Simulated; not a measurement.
# Ga₂BH (triplet): wB97M-V, B2PLYP, RPA-PBE over a scan of the distance Ga2–Ga3, cc-pVDZ, part 2 of 3

Gaussian basis; cc-pVDZ, all electrons in the functionals, frozen cores in the correlation of double hybrids and RPA. Earlier steps stand in the parts before.

## 8. wB97M-V, 4.298 Å

in.yaml reads:

```yaml
crystal:
  periodic: [false, false, false]
  atoms:
    - {symbol: B, position_ang: [0.000000, 0.000000, 1.747860]}
    - {symbol: Ga, position_ang: [0.000000, 0.000000, -0.193124]}
    - {symbol: Ga, position_ang: [0.000000, 0.000000, -4.491124]}
    - {symbol: H, position_ang: [0.000000, 0.000000, 2.936388]}
basis:
  gaussian: {orbitals: cc-pVDZ}
magnetization: {spin_polarized: true, initial_magnetization: 2}
hamiltonian: {xc: {name: wB97M-V}}
output: {forces: true, orbitals: {seedname: orbitals}}
```

The run is started by

```
$ dft run in.yaml --threads 1 --pin off --events-out ev --progress --plain --max-ram 2393MiB
```

What it wrote:

```text
Functional definition: wB97M-V
  name "wB97M-V"
  cite "Mardirossian & Head-Gordon, J. Chem. Phys. 144, 214110 (2016) doi:10.1063/1.4952647"
  cite "Becke, J. Chem. Phys. 107, 8554 (1997) doi:10.1063/1.475007"
  cite "Vydrov & Van Voorhis, J. Chem. Phys. 133, 244103 (2010) doi:10.1063/1.3521275"
  # Of w^i u^j: cxij and so on, Table III.
  parameter omega = 0.3/bohr
  parameter cx = 0.15
  parameter cx01 = 1.007
  parameter cx10 = 0.259
  parameter css00 = 0.443
  parameter css04 = -1.437
  parameter css10 = -4.535
  parameter css20 = -3.390
  parameter css43 = 4.278
  parameter cos00 = 1.000
  parameter cos10 = 1.358
  parameter cos20 = 2.924
  parameter cos21 = -8.812
  parameter cos60 = -1.390
  parameter cos61 = 9.142
  parameter b = 6.0
  parameter c = 0.01
  gx(w, u) = 1 - cx + cx01*u + cx10*w
  gss(w, u) = css00 + css04*u^4 + css10*w + css20*w^2 + css43*w^4*u^3
  gos(w, u) = cos00 + cos10*w + (cos20 + cos21*u)*w^2 + (cos60 + cos61*u)*w^6
  exchange = spin_sum(e_x_unif_sr(omega)*gx(b97_w, b97_u_x)) + cx*exact_x_sr(omega) + exact_x_lr(omega)
  correlation = spin_sum(e_c_pw_mod_same_spin*gss(b97_w, b97_u_same))
      + integral(e_c_pw_mod_opposite_spin*gos(b97_w_opposite, b97_u_opposite)) + vv10(b, c)
825 factors; integrals over basis functions are off by at most 9.4e-4 eV
229 factors; integrals over basis functions are off by at most 1.6e-5 eV
mean field evaluation 1: about -105432.2351 eV, gradient 1.6e1 eV
mean field evaluation 2: about -105401.2353 eV, gradient 4.7e1 eV
mean field evaluation 4: about -105435.5938 eV, gradient 2.3e0 eV
mean field evaluation 8: about -105435.7611 eV, gradient 5.0e-1 eV
mean field evaluation 16: about -105435.9373 eV, gradient 6.6e-3 eV
mean field evaluation 32: about -105435.6917 eV, gradient 6.1e-1 eV
mean field evaluation 64: about -105435.9373 eV, gradient 2.8e-3 eV
mean field -105435.93726262 eV, -3874.6992273561 hartree, gradient 7.7e-6 eV, S^2 2.581781; 6 other end points of the search recorded, 0 dependent functions left out
the calculation of the forces begins
reference -105435.93730468 eV, -3874.6992289020 hartree; 35, 33 occupied and 38, 40 virtual orbitals, 825 factors
Total energy: -105435.93730468 eV, -3874.6992289020 hartree
Atom 0 at     0.000000     0.000000     1.747860 Å, force     0.000000     0.000000    -0.335758 eV/Å
Atom 1 at     0.000000     0.000000    -0.193124 Å, force    -0.000000    -0.000000    -0.426732 eV/Å
Atom 2 at     0.000000     0.000000    -4.491124 Å, force    -0.000000     0.000000     0.617964 eV/Å
Atom 3 at     0.000000     0.000000     2.936388 Å, force    -0.000000    -0.000000     0.144526 eV/Å
Dipole moment:     0.000000     0.000000    -1.364557 e Å
```

Run time: 30 s. Hardware: 1 thread of Intel Xeon Platinum 8488C, shared host; peak memory 0.43 GiB.

From the report: ⟨S²⟩ of the determinant 2.582 (pure triplet: 2.00). The determinant is far from a pure spin state, so its energy mixes those of several spin states (harmless only where they are near-degenerate, as at dissociation).

From 2.626 Å: +1.722 eV.

## 9. wB97M-V, 5.872 Å

in.yaml reads:

```yaml
crystal:
  periodic: [false, false, false]
  atoms:
    - {symbol: B, position_ang: [0.000000, 0.000000, -2.141360]}
    - {symbol: Ga, position_ang: [0.000000, 0.000000, -0.200376]}
    - {symbol: Ga, position_ang: [0.000000, 0.000000, 5.671624]}
    - {symbol: H, position_ang: [0.000000, 0.000000, -3.329888]}
basis:
  gaussian: {orbitals: cc-pVDZ}
magnetization: {spin_polarized: true, initial_magnetization: 2}
hamiltonian: {xc: {name: wB97M-V}}
output: {orbitals: {seedname: orbitals}}
```

Same command.

What it wrote, shortened:

```text
Functional definition: wB97M-V
  name "wB97M-V"
  cite "Mardirossian & Head-Gordon, J. Chem. Phys. 144, 214110 (2016) doi:10.1063/1.4952647"
  cite "Becke, J. Chem. Phys. 107, 8554 (1997) doi:10.1063/1.475007"
  cite "Vydrov & Van Voorhis, J. Chem. Phys. 133, 244103 (2010) doi:10.1063/1.3521275"
  # Of w^i u^j: cxij and so on, Table III.
[...]
  gx(w, u) = 1 - cx + cx01*u + cx10*w
[...]
825 factors; integrals over basis functions are off by at most 9.4e-4 eV
230 factors; integrals over basis functions are off by at most 1.8e-5 eV
[...]
mean field -105435.63640448 eV, -3874.6881710236 hartree, gradient 2.8e-6 eV, S^2 2.003822; 9 other end points of the search recorded, 0 dependent functions left out
reference -105435.63645038 eV, -3874.6881727101 hartree; 35, 33 occupied and 38, 40 virtual orbitals, 825 factors
Total energy: -105435.63645038 eV, -3874.6881727101 hartree
```

It took 98 s on 1 thread of Intel Xeon Platinum 8488C, shared host; peak memory 0.45 GiB.

From the report: ⟨S²⟩ of the determinant 2.004 (pure triplet: 2.00).

From 2.626 Å: +2.023 eV.

## 10. B2PLYP, 2.143 Å

in.yaml reads:

```yaml
crystal:
  periodic: [false, false, false]
  atoms:
    - {symbol: B, position_ang: [0.000000, 0.000000, 1.209110]}
    - {symbol: Ga, position_ang: [0.000000, 0.000000, -0.731874]}
    - {symbol: Ga, position_ang: [0.000000, 0.000000, -2.874874]}
    - {symbol: H, position_ang: [0.000000, 0.000000, 2.397638]}
basis:
  gaussian: {orbitals: cc-pVDZ}
magnetization: {spin_polarized: true, initial_magnetization: 2}
hamiltonian: {xc: {name: B2PLYP}}
correlation: {electrons: outside_noble_gas}
```

The command is unchanged.

What it wrote, shortened:

```text
Functional definition: B2PLYP
  name "B2PLYP"
  cite "Grimme, J. Chem. Phys. 124, 034108 (2006) doi:10.1063/1.2148954"
  cite "Becke, Phys. Rev. A 38, 3098 (1988) doi:10.1103/PhysRevA.38.3098"
  cite "Lee, Yang & Parr, Phys. Rev. B 37, 785 (1988) doi:10.1103/PhysRevB.37.785"
[...]
828 factors; integrals over basis functions are off by at most 8.9e-4 eV
[...]
mean field -105417.57318459 eV, -3874.0243599363 hartree, gradient 7.8e-6 eV, S^2 2.008069; 6 other end points of the search recorded, 0 dependent functions left out
29 core orbitals not correlated: weight in the atoms' cores, before any rotation towards them, 0.994 or more for the frozen orbitals, at most 0.003 for the correlated occupied ones
reference -105417.57332096 eV, -3874.0243649476 hartree; 6, 4 occupied and 38, 40 virtual orbitals, 828 factors
second order -5.48172148 eV of doubles, -0.00000000 eV of singles
Total energy: -105419.05338576 eV, -3874.0787563258 hartree
```

It took 14 s on 1 thread of Intel Xeon Platinum 8488C, shared host.

From the report: ⟨S²⟩ of the determinant 2.008 (pure triplet: 2.00).

## 11. B2PLYP, 2.363 Å

in.yaml reads:

```yaml
crystal:
  periodic: [false, false, false]
  atoms:
    - {symbol: B, position_ang: [0.000000, 0.000000, 1.264110]}
    - {symbol: Ga, position_ang: [0.000000, 0.000000, -0.676874]}
    - {symbol: Ga, position_ang: [0.000000, 0.000000, -3.039874]}
    - {symbol: H, position_ang: [0.000000, 0.000000, 2.452638]}
basis:
  gaussian: {orbitals: cc-pVDZ}
magnetization: {spin_polarized: true, initial_magnetization: 2}
hamiltonian: {xc: {name: B2PLYP}}
correlation: {electrons: outside_noble_gas}
```

Launched as before.

What it wrote, shortened:

```text
Functional definition: B2PLYP
  name "B2PLYP"
  cite "Grimme, J. Chem. Phys. 124, 034108 (2006) doi:10.1063/1.2148954"
  cite "Becke, Phys. Rev. A 38, 3098 (1988) doi:10.1103/PhysRevA.38.3098"
  cite "Lee, Yang & Parr, Phys. Rev. B 37, 785 (1988) doi:10.1103/PhysRevB.37.785"
[...]
825 factors; integrals over basis functions are off by at most 9.1e-4 eV
[...]
mean field -105418.41261934 eV, -3874.0552085942 hartree, gradient 3.2e-6 eV, S^2 2.009769; 4 other end points of the search recorded, 0 dependent functions left out
29 core orbitals not correlated: weight in the atoms' cores, before any rotation towards them, 0.996 or more for the frozen orbitals, at most 0.002 for the correlated occupied ones
reference -105418.41275786 eV, -3874.0552136846 hartree; 6, 4 occupied and 38, 40 virtual orbitals, 825 factors
second order -5.48045299 eV of doubles, -0.00000000 eV of singles
Total energy: -105419.89248016 eV, -3874.1095924764 hartree
```

Run time: 7 s. Hardware: 1 thread of Intel Xeon Platinum 8488C, shared host.

From the report: ⟨S²⟩ of the determinant 2.010 (pure triplet: 2.00).

## 12. B2PLYP, 2.626 Å

in.yaml reads:

```yaml
crystal:
  periodic: [false, false, false]
  atoms:
    - {symbol: B, position_ang: [0.000000, 0.000000, 1.329901]}
    - {symbol: Ga, position_ang: [0.000000, 0.000000, -0.611083]}
    - {symbol: Ga, position_ang: [0.000000, 0.000000, -3.237247]}
    - {symbol: H, position_ang: [0.000000, 0.000000, 2.518429]}
basis:
  gaussian: {orbitals: cc-pVDZ}
magnetization: {spin_polarized: true, initial_magnetization: 2}
hamiltonian: {xc: {name: B2PLYP}}
correlation: {electrons: outside_noble_gas}
```

Launched as before.

What it wrote, shortened:

```text
Functional definition: B2PLYP
  name "B2PLYP"
  cite "Grimme, J. Chem. Phys. 124, 034108 (2006) doi:10.1063/1.2148954"
  cite "Becke, Phys. Rev. A 38, 3098 (1988) doi:10.1103/PhysRevA.38.3098"
  cite "Lee, Yang & Parr, Phys. Rev. B 37, 785 (1988) doi:10.1103/PhysRevB.37.785"
[...]
825 factors; integrals over basis functions are off by at most 9.3e-4 eV
[...]
mean field -105418.69323434 eV, -3874.0655210053 hartree, gradient 7.5e-6 eV, S^2 2.013117; 6 other end points of the search recorded, 0 dependent functions left out
29 core orbitals not correlated: weight in the atoms' cores, before any rotation towards them, 0.996 or more for the frozen orbitals, at most 0.002 for the correlated occupied ones
reference -105418.69337435 eV, -3874.0655261506 hartree; 6, 4 occupied and 38, 40 virtual orbitals, 825 factors
second order -5.47233079 eV of doubles, -0.00000000 eV of singles
Total energy: -105420.17090367 eV, -3874.1198243514 hartree
```

It took 8.5 s on 1 thread of Intel Xeon Platinum 8488C, shared host.

From the report: ⟨S²⟩ of the determinant 2.013 (pure triplet: 2.00).

## 13. B2PLYP, 2.856 Å

in.yaml reads:

```yaml
crystal:
  periodic: [false, false, false]
  atoms:
    - {symbol: B, position_ang: [0.000000, 0.000000, 1.387360]}
    - {symbol: Ga, position_ang: [0.000000, 0.000000, -0.553624]}
    - {symbol: Ga, position_ang: [0.000000, 0.000000, -3.409624]}
    - {symbol: H, position_ang: [0.000000, 0.000000, 2.575888]}
basis:
  gaussian: {orbitals: cc-pVDZ}
magnetization: {spin_polarized: true, initial_magnetization: 2}
hamiltonian: {xc: {name: B2PLYP}}
correlation: {electrons: outside_noble_gas}
```

The command is unchanged.

What it wrote, shortened:

```text
Functional definition: B2PLYP
  name "B2PLYP"
  cite "Grimme, J. Chem. Phys. 124, 034108 (2006) doi:10.1063/1.2148954"
  cite "Becke, Phys. Rev. A 38, 3098 (1988) doi:10.1103/PhysRevA.38.3098"
  cite "Lee, Yang & Parr, Phys. Rev. B 37, 785 (1988) doi:10.1103/PhysRevB.37.785"
[...]
825 factors; integrals over basis functions are off by at most 9.3e-4 eV
[...]
mean field -105418.62615330 eV, -3874.0630558226 hartree, gradient 3.5e-6 eV, S^2 2.018476; 6 other end points of the search recorded, 0 dependent functions left out
29 core orbitals not correlated: weight in the atoms' cores, before any rotation towards them, 0.996 or more for the frozen orbitals, at most 0.002 for the correlated occupied ones
reference -105418.62629484 eV, -3874.0630610241 hartree; 6, 4 occupied and 38, 40 virtual orbitals, 825 factors
second order -5.46094582 eV of doubles, -0.00000000 eV of singles
Total energy: -105420.10075021 eV, -3874.1172462596 hartree
```

It took 8.5 s on 1 thread of Intel Xeon Platinum 8488C, shared host.

From the report: ⟨S²⟩ of the determinant 2.018 (pure triplet: 2.00).

From 2.626 Å: +0.070 eV.

## 14. B2PLYP, 3.271 Å

in.yaml reads:

```yaml
crystal:
  periodic: [false, false, false]
  atoms:
    - {symbol: B, position_ang: [0.000000, 0.000000, 1.491110]}
    - {symbol: Ga, position_ang: [0.000000, 0.000000, -0.449874]}
    - {symbol: Ga, position_ang: [0.000000, 0.000000, -3.720874]}
    - {symbol: H, position_ang: [0.000000, 0.000000, 2.679638]}
basis:
  gaussian: {orbitals: cc-pVDZ}
magnetization: {spin_polarized: true, initial_magnetization: 2}
hamiltonian: {xc: {name: B2PLYP}}
correlation: {electrons: outside_noble_gas}
```

Same command.

What it wrote, shortened:

```text
Functional definition: B2PLYP
  name "B2PLYP"
  cite "Grimme, J. Chem. Phys. 124, 034108 (2006) doi:10.1063/1.2148954"
  cite "Becke, Phys. Rev. A 38, 3098 (1988) doi:10.1103/PhysRevA.38.3098"
  cite "Lee, Yang & Parr, Phys. Rev. B 37, 785 (1988) doi:10.1103/PhysRevB.37.785"
[...]
825 factors; integrals over basis functions are off by at most 9.4e-4 eV
[...]
mean field -105418.21518106 eV, -3874.0479528714 hartree, gradient 8.9e-7 eV, S^2 2.049278; 6 other end points of the search recorded, 0 dependent functions left out
29 core orbitals not correlated: weight in the atoms' cores, before any rotation towards them, 0.996 or more for the frozen orbitals, at most 0.002 for the correlated occupied ones
reference -105418.21532719 eV, -3874.0479582414 hartree; 6, 4 occupied and 38, 40 virtual orbitals, 825 factors
second order -5.42912932 eV of doubles, -0.00000000 eV of singles
Total energy: -105419.68119210 eV, -3874.1018277835 hartree
```

Run time: 9.5 s. Hardware: 1 thread of Intel Xeon Platinum 8488C, shared host.

From the report: ⟨S²⟩ of the determinant 2.049 (pure triplet: 2.00).

From 2.626 Å: +0.490 eV.

## 15. B2PLYP, 3.646 Å

in.yaml reads:

```yaml
crystal:
  periodic: [false, false, false]
  atoms:
    - {symbol: B, position_ang: [0.000000, 0.000000, 1.584860]}
    - {symbol: Ga, position_ang: [0.000000, 0.000000, -0.356124]}
    - {symbol: Ga, position_ang: [0.000000, 0.000000, -4.002124]}
    - {symbol: H, position_ang: [0.000000, 0.000000, 2.773388]}
basis:
  gaussian: {orbitals: cc-pVDZ}
magnetization: {spin_polarized: true, initial_magnetization: 2}
hamiltonian: {xc: {name: B2PLYP}}
correlation: {electrons: outside_noble_gas}
```

Same command.

What it wrote, shortened:

```text
Functional definition: B2PLYP
  name "B2PLYP"
  cite "Grimme, J. Chem. Phys. 124, 034108 (2006) doi:10.1063/1.2148954"
  cite "Becke, Phys. Rev. A 38, 3098 (1988) doi:10.1103/PhysRevA.38.3098"
  cite "Lee, Yang & Parr, Phys. Rev. B 37, 785 (1988) doi:10.1103/PhysRevB.37.785"
[...]
825 factors; integrals over basis functions are off by at most 9.4e-4 eV
[...]
mean field -105417.78166343 eV, -3874.0320213922 hartree, gradient 5.9e-6 eV, S^2 2.191408; 8 other end points of the search recorded, 0 dependent functions left out
29 core orbitals not correlated: weight in the atoms' cores, before any rotation towards them, 0.996 or more for the frozen orbitals, at most 0.002 for the correlated occupied ones
reference -105417.78181360 eV, -3874.0320269110 hartree; 6, 4 occupied and 38, 40 virtual orbitals, 825 factors
second order -5.29867201 eV of doubles, -0.00000000 eV of singles
Total energy: -105419.21245505 eV, -3874.0846020143 hartree
```

Run time: 11 s. Hardware: 1 thread of Intel Xeon Platinum 8488C, shared host.

From the report: ⟨S²⟩ of the determinant 2.191 (pure triplet: 2.00).

From 2.626 Å: +0.958 eV.

## 16. B2PLYP, 4.298 Å

in.yaml reads:

```yaml
crystal:
  periodic: [false, false, false]
  atoms:
    - {symbol: B, position_ang: [0.000000, 0.000000, 1.747860]}
    - {symbol: Ga, position_ang: [0.000000, 0.000000, -0.193124]}
    - {symbol: Ga, position_ang: [0.000000, 0.000000, -4.491124]}
    - {symbol: H, position_ang: [0.000000, 0.000000, 2.936388]}
basis:
  gaussian: {orbitals: cc-pVDZ}
magnetization: {spin_polarized: true, initial_magnetization: 2}
hamiltonian: {xc: {name: B2PLYP}}
correlation: {electrons: outside_noble_gas}
```

The command is unchanged.

What it wrote, shortened:

```text
Functional definition: B2PLYP
  name "B2PLYP"
  cite "Grimme, J. Chem. Phys. 124, 034108 (2006) doi:10.1063/1.2148954"
  cite "Becke, Phys. Rev. A 38, 3098 (1988) doi:10.1103/PhysRevA.38.3098"
  cite "Lee, Yang & Parr, Phys. Rev. B 37, 785 (1988) doi:10.1103/PhysRevB.37.785"
[...]
825 factors; integrals over basis functions are off by at most 9.4e-4 eV
[...]
mean field -105417.27565495 eV, -3874.0134259235 hartree, gradient 1.8e-6 eV, S^2 2.616176; 12 other end points of the search recorded, 0 dependent functions left out
29 core orbitals not correlated: weight in the atoms' cores, before any rotation towards them, 0.996 or more for the frozen orbitals, at most 0.002 for the correlated occupied ones
reference -105417.27581054 eV, -3874.0134316413 hartree; 6, 4 occupied and 38, 40 virtual orbitals, 825 factors
second order -4.93639563 eV of doubles, -0.00000000 eV of singles
Total energy: -105418.60863736 eV, -3874.0624121235 hartree
```

It took 35 s on 1 thread of Intel Xeon Platinum 8488C, shared host.

From the report: ⟨S²⟩ of the determinant 2.616 (pure triplet: 2.00). The determinant is far from a pure spin state, so its energy mixes those of several spin states (harmless only where they are near-degenerate, as at dissociation).

From 2.626 Å: +1.562 eV.

[end of part 2 of 3]
